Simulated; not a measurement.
# CsK3: energies, forces and stress near the listed structure

Aim: see how energy, forces, stress and gap of CsK3 answer to further strains and shifts, swapped elements, distortions that keep the symmetry. Nothing is relaxed unless a step says so.

Program: an electronic-structure code. Level of theory: DFT PBEsol, scalar-relativistic, plane waves, PAW. These are calculated values, not measurements.

## 1. Starting point

Symmetry: Pm-3m, No. 221, cubic system. Conventional cell: a = 7.034 Å, b = 7.034 Å, c = 7.034 Å, α = 90.00°, β = 90.00°, γ = 90.00°.

As a file:

```cif
data_structure
_symmetry_space_group_name_H-M 'Pm-3m'
_symmetry_Int_Tables_number 221
_cell_length_a 7.0343
_cell_length_b 7.0343
_cell_length_c 7.0343
_cell_angle_alpha 90.000
_cell_angle_beta 90.000
_cell_angle_gamma 90.000
_cell_volume 348.07
loop_
_atom_site_label
_atom_site_type_symbol
_atom_site_symmetry_multiplicity
_atom_site_Wyckoff_symbol
_atom_site_fract_x
_atom_site_fract_y
_atom_site_fract_z
_atom_site_occupancy
K1 K 3 c 0.00000 0.50000 0.50000 1
Cs1 Cs 1 a 0.00000 0.00000 0.00000 1
```

The structure comes from the Materials Project (structure only).

## 2. A change within the space group

What differs from the listed cell: strain xx, yy, zz, yz, xz, xy = -2.2, -2.2, -2.2, +0.0, +0.0, +0.0 %.

input.yaml

```yaml
crystal:
  lattice:
    - [6.8819311333, 0.0, 0.0]
    - [0.0, 6.8819311333, 0.0]
    - [0.0, 0.0, 6.8819311333]
  atoms:
    - { symbol: K, position: [0.0, 0.5, 0.5] }
    - { symbol: K, position: [0.5, 0.0, 0.5] }
    - { symbol: K, position: [0.5, 0.5, 0.0] }
    - { symbol: Cs, position: [0.0, 0.0, 0.0] }
basis:
  ecutwfc: 420
kpoints:
  mp_grid: { grid: [6, 6, 6] }
hamiltonian:
  xc: pbesol
scf:
  occupations: { method: gaussian, width: 0.1 }
output:
  forces: true
  stress: true
  eigenvalues: true
  populations: true
  write_density: true
  write_potential: true
  elf: true
  volumetric_format: npy
```

Command:

```bash
$ dft run input.yaml --threads 1 --pin off --max-ram 1331MiB --backend cpu --events-out ev --progress --plain --runs-dir out
```

Log, cut to the lines that bear on the results:

```text
Warning: RAYON_NUM_THREADS=1 ignored (pool sized by the plan → 1); use --threads N
[...]
Pseudopotentials: kind: paw
Pseudopotential: K, paw, valence charge 9, recommended cutoff 420 eV (normal), K.paw
Pseudopotential: Cs, paw, valence charge 9, recommended cutoff 420 eV (normal), Cs.paw
Functional definition: PBEsol
[...]
Crystal: 4 atoms, lattice volume = 325.935 Å³
Basis set: ecut = 420 eV, 6403 PW (Γ), exchange–correlation on 96×96×96 points (8 copies of the dense FFT grid, shifted against one another)
Bands: 22, of which v1, the nominal top of the filled ones, is band 18 counted from 1 (17 counted from 0)
Symmetry: 48 space group operations
Space group: Pm-3m (ITA 221), of the structure as read, at distance tolerance 6.9e-5 Å
k-points: 20 of 216
[...]
SCF iter   1: F=—  HF=-10133.848867 eV  |F-HF|=—  |Δ(HF+E_count)|=         —  Δρ=1.06e-3  dr2=6.19e-3  ethr=1.77e-3  ⟨swp⟩=7.0  Hψ=2325  notcnv=0
[...]
SCF iter   7: F=-10133.848155 eV  HF=-10133.848155 eV  |F-HF|=1.06e-8  |Δ(HF+E_count)|=   5.14e-8  Δρ=1.76e-6  dr2=2.17e-8  ethr=2.78e-10  ⟨swp⟩=12.7  Hψ=3334  notcnv=0
[...]
SCF converged after 7 iterations
Free energy (F): -10133.848155 eV
[...]
E sigma→0 (E₀):  -10133.838832 eV
Entropy (-TS):   -0.018646 eV (-4.661 meV/atom)
Fermi energy:    1.936844 eV
[...]
--- Forces (eV/Å), atoms counted from 1 ---
  atom   1  K      0.00000000     0.00000000     0.00000000
  atom   2  K      0.00000000    -0.00000000     0.00000000
  atom   3  K      0.00000000     0.00000000     0.00000000
  atom   4  Cs    -0.00000000     0.00000000     0.00000000
[...]
--- Stress (GPa, compression-positive) ---
       -0.051924       0.000000       0.000000
        0.000000      -0.051924       0.000000
        0.000000       0.000000      -0.051924
  P = ⅓ Tr σ = -0.0519 GPa (-0.519 kbar)
--- Band table (eV; the first three rows and the last of 20) ---
  k-point 0: bands = ["-30.0824", "-30.0802", "-30.0802", "-21.6802", "-13.6421", "-13.6421", "-13.6421", "-13.6290", "-13.6290", "-13.6290", "-13.6037", "-13.6037", "-13.6037", "-8.4756", "-8.4756", "-8.4756", "-0.0695", "2.4480", "2.4480", "3.0568", "3.3814", "3.3814"]
[...]
--- Löwdin populations: 4 sites ---
  site symbol       q [e]
     0      K      8.9905
     1      K      8.9905
     2      K      8.9905
     3     Cs      8.8963
  spilling = 0.003676 (of n_electrons = 36.000000)
```

Wall time 23 s (1 thread of an x86-64 CPU, shared host); peak memory 0.52 GiB.

Per atom:

```tsv
atom	Löwdin electrons
K1	8.99
K2	8.99
K3	8.99
Cs4	8.90
```

Density in a lattice plane of the grid's cell (edges 6.88 and 6.88 Å, at 0.000 of the third edge), which holds K and Cs.

Ten even steps from '0' (-0.06 e/Å³) to '9' (4.20 e/Å³):
```
122210000000000000001222
222100000000000000000122
111000000000000000000011
000000000000000000000000
000000000000000000000000
000000000000000000000000
000000000000100000000000
000000000013431000000000
000000000148984100000000
000000000269996200000000
000000000148984100000000
000000000013431000000000
000000000000100000000000
000000000000000000000000
000000000000000000000000
000000000000000000000000
111000000000000000000011
222100000000000000000122
122210000000000000001222
002210000000000000001220
```
Columns run along the first of these edges and rows up along the second, over one cell in 24 and 20 even steps from the bottom left corner. Atoms in the plane (fractional): K at (0.50, 0.50), Cs at (0.00, 0.00).

ELF in the same plane.

Values, 12 rows by 12 columns:
```
0.65 0.87 0.76 0.12 0.09 0.36 0.46 0.36 0.09 0.12 0.76 0.87
0.85 0.76 0.30 0.05 0.17 0.31 0.31 0.31 0.17 0.05 0.30 0.76
0.19 0.12 0.05 0.11 0.12 0.05 0.04 0.05 0.12 0.11 0.05 0.12
0.07 0.09 0.17 0.12 0.04 0.26 0.48 0.26 0.04 0.12 0.17 0.09
0.32 0.36 0.31 0.05 0.26 0.84 0.87 0.84 0.26 0.05 0.31 0.36
0.44 0.46 0.31 0.04 0.48 0.87 0.58 0.87 0.48 0.04 0.31 0.46
0.32 0.36 0.31 0.05 0.26 0.84 0.87 0.84 0.26 0.05 0.31 0.36
0.07 0.09 0.17 0.12 0.04 0.26 0.48 0.26 0.04 0.12 0.17 0.09
0.19 0.12 0.05 0.11 0.12 0.05 0.04 0.05 0.12 0.11 0.05 0.12
0.85 0.76 0.30 0.05 0.17 0.31 0.31 0.31 0.17 0.05 0.30 0.76
0.65 0.87 0.76 0.12 0.09 0.36 0.46 0.36 0.09 0.12 0.76 0.87
0.03 0.65 0.85 0.19 0.07 0.32 0.44 0.32 0.07 0.19 0.85 0.65
```
Columns run along the first of these edges and rows up along the second, over one cell in 12 and 12 even steps from the bottom left corner. Atoms in the plane (fractional): K at (0.50, 0.50), Cs at (0.00, 0.00).

Both are smooth fields of the valence electrons: close to the nuclei they are not physical.

## 3. A change within a subgroup

Against the listed cell: strain xx, yy, zz, yz, xz, xy = -1.4, +7.6, -1.4, +0.0, +0.0, +0.0 %.

Changes to input.yaml since step 2:

```diff
@@ -2,5 +2,5 @@
   lattice:
-    - [6.8819311333, 0.0, 0.0]
-    - [0.0, 6.8819311333, 0.0]
-    - [0.0, 0.0, 6.8819311333]
+    - [6.935602796, 0.0, 0.0]
+    - [0.0, 7.5686892506, 0.0]
+    - [0.0, 0.0, 6.935602796]
   atoms:
```

Command:

```bash
$ dft run input.yaml --threads 1 --pin off --max-ram 1331MiB --backend cpu --events-out ev --progress --plain --runs-dir out
```

Log, cut to the lines that bear on the results:

```text
Warning: RAYON_NUM_THREADS=1 ignored (pool sized by the plan → 1); use --threads N
[...]
[... 4 set-up lines as earlier in the session ...]
[...]
Crystal: 4 atoms, lattice volume = 364.074 Å³
Basis set: ecut = 420 eV, 7157 PW (Γ), exchange–correlation on 96×108×96 points (8 copies of the dense FFT grid, shifted against one another)
Bands: 22, of which v1, the nominal top of the filled ones, is band 18 counted from 1 (17 counted from 0)
Symmetry: 16 space group operations
Space group: P4/mmm (ITA 123), of the structure as read, at distance tolerance 7.1e-5 Å
k-points: 40 of 216
[...]
SCF iter   1: F=—  HF=-10133.791166 eV  |F-HF|=—  |Δ(HF+E_count)|=         —  Δρ=9.47e-4  dr2=4.08e-3  ethr=1.77e-3  ⟨swp⟩=6.5  Hψ=4238  notcnv=0
[...]
SCF converged after 7 iterations
Free energy (F): -10133.792042 eV
[...]
E sigma→0 (E₀):  -10133.782382 eV
Entropy (-TS):   -0.019321 eV (-4.830 meV/atom)
Fermi energy:    1.519764 eV
[...]
--- Forces (eV/Å), atoms counted from 1 ---
  atom   1  K      0.00000000     0.00000000    -0.00000000
  atom   2  K     -0.00000000    -0.00000000     0.00000000
  atom   3  K      0.00000000    -0.00000000     0.00000000
  atom   4  Cs     0.00000000     0.00000000     0.00000000
[...]
--- Stress (GPa, compression-positive) ---
       -0.266240      -0.000000      -0.000000
       -0.000000      -0.419328       0.000000
       -0.000000       0.000000      -0.266240
  P = ⅓ Tr σ = -0.3173 GPa (-3.173 kbar)
--- Band table (eV; the first three rows and the last of 40) ---
[... band rows left out ...]
[...]
--- Löwdin populations: 4 sites ---
  site symbol       q [e]
     0      K      8.9862
     1      K      9.0073
     2      K      8.9862
     3     Cs      8.8803
  spilling = 0.003891 (of n_electrons = 36.000000)
```

Run time: 47 s. Hardware: 1 thread of an x86-64 CPU, shared host; peak memory 0.63 GiB.

By site:

```tsv
atom	Löwdin electrons
K1	8.99
K2	9.01
K3	8.99
Cs4	8.88
```

Density in a lattice plane of the grid's cell (edges 6.94 and 6.94 Å, at 0.000 of the third edge), which holds K and Cs.

Ten even steps from '0' (-0.06 e/Å³) to '9' (4.20 e/Å³):
```
122210000000000000001222
222100000000000000000122
111000000000000000000011
000000000000000000000000
000000000000000000000000
000000000000000000000000
000000000000100000000000
000000000013431000000000
000000000148984100000000
000000000269996200000000
000000000148984100000000
000000000013431000000000
000000000000100000000000
000000000000000000000000
000000000000000000000000
000000000000000000000000
111000000000000000000011
222100000000000000000122
122210000000000000001222
012210000000000000001221
```
Columns run along the first of these edges and rows up along the second, over one cell in 24 and 20 even steps from the bottom left corner. Atoms in the plane (fractional): K at (0.50, 0.50), Cs at (0.00, 0.00).

ELF in the same plane.

Ten even steps from '0' (0.04) to '9' (0.89):
```
148995100134443100159984
899973000134443100037999
999741001233333210014799
775300001211111210000357
110000010000000001000001
000001100001110000110000
000111000146764100011100
222331001699999610013322
344430004899899840003444
444430005998689950003444
344430004899899840003444
222331001699999610013322
000111000146764100011100
000001100001110000110000
110000010000000001000001
775300001211111210000357
999741001233333210014799
899973000134443100037999
148995100134443100159984
007996100124442100169970
```
Columns run along the first of these edges and rows up along the second, over one cell in 24 and 20 even steps from the bottom left corner. Atoms in the plane (fractional): K at (0.50, 0.50), Cs at (0.00, 0.00).

Both are smooth fields of the valence electrons: close to the nuclei they are not physical.

## 4. One element swapped, cell strained: K → Li, first probe

What differs from the listed cell: Li takes all sites of K, and lengths are scaled by 0.842 as a first guess of the size; strain xx, yy, zz, yz, xz, xy = +2.1, +2.1, +2.1, +0.0, +0.0, +0.0 %.

input.yaml

```yaml
crystal:
  lattice:
    - [6.0443464561, 0.0, 0.0]
    - [0.0, 6.0443464561, 0.0]
    - [0.0, 0.0, 6.0443464561]
  atoms:
    - { symbol: Li, position: [0.0, 0.5, 0.5] }
    - { symbol: Li, position: [0.5, 0.0, 0.5] }
    - { symbol: Li, position: [0.5, 0.5, 0.0] }
    - { symbol: Cs, position: [0.0, 0.0, 0.0] }
basis:
  ecutwfc: 420
kpoints:
  mp_grid: { grid: [4, 4, 4] }
hamiltonian:
  xc: pbesol
scf:
  occupations: { method: gaussian, width: 0.1 }
output:
  forces: true
  stress: true
  eigenvalues: true
```

Command:

```bash
$ dft run input.yaml --threads 1 --pin off --max-ram 1331MiB --backend cpu --events-out ev --progress --plain --runs-dir out
```

Log, cut to the lines that bear on the results:

```text
[...]
SCF converged after 6 iterations
Free energy (F): -6193.222621 eV
[...]
E sigma→0 (E₀):  -6193.211494 eV
Entropy (-TS):   -0.022255 eV (-5.564 meV/atom)
Fermi energy:    0.849009 eV
[...]
--- Forces (eV/Å), atoms counted from 1 ---
  atom   1  Li     0.00000000    -0.00000000     0.00000000
  atom   2  Li     0.00000000    -0.00000000     0.00000000
  atom   3  Li     0.00000000    -0.00000000     0.00000000
  atom   4  Cs    -0.00000000    -0.00000000    -0.00000000
[...]
--- Stress (GPa, compression-positive) ---
       -1.140390      -0.000000       0.000000
        0.000000      -1.140390      -0.000000
       -0.000000      -0.000000      -1.140390
  P = ⅓ Tr σ = -1.1404 GPa (-11.404 kbar)
--- Band table (eV; the first three rows and the last of 10) ---
  k-point 0: bands = ["-46.8281", "-46.8280", "-46.8280", "-22.2712", "-9.0781", "-9.0781", "-9.0781", "-1.4694", "1.7229", "1.7229", "2.0300", "2.0300", "2.0300"]
[...]
```

It took 5.8 s on 1 thread of an x86-64 CPU, shared host; peak memory 0.42 GiB.

(Part 1 of 2 ends here.)
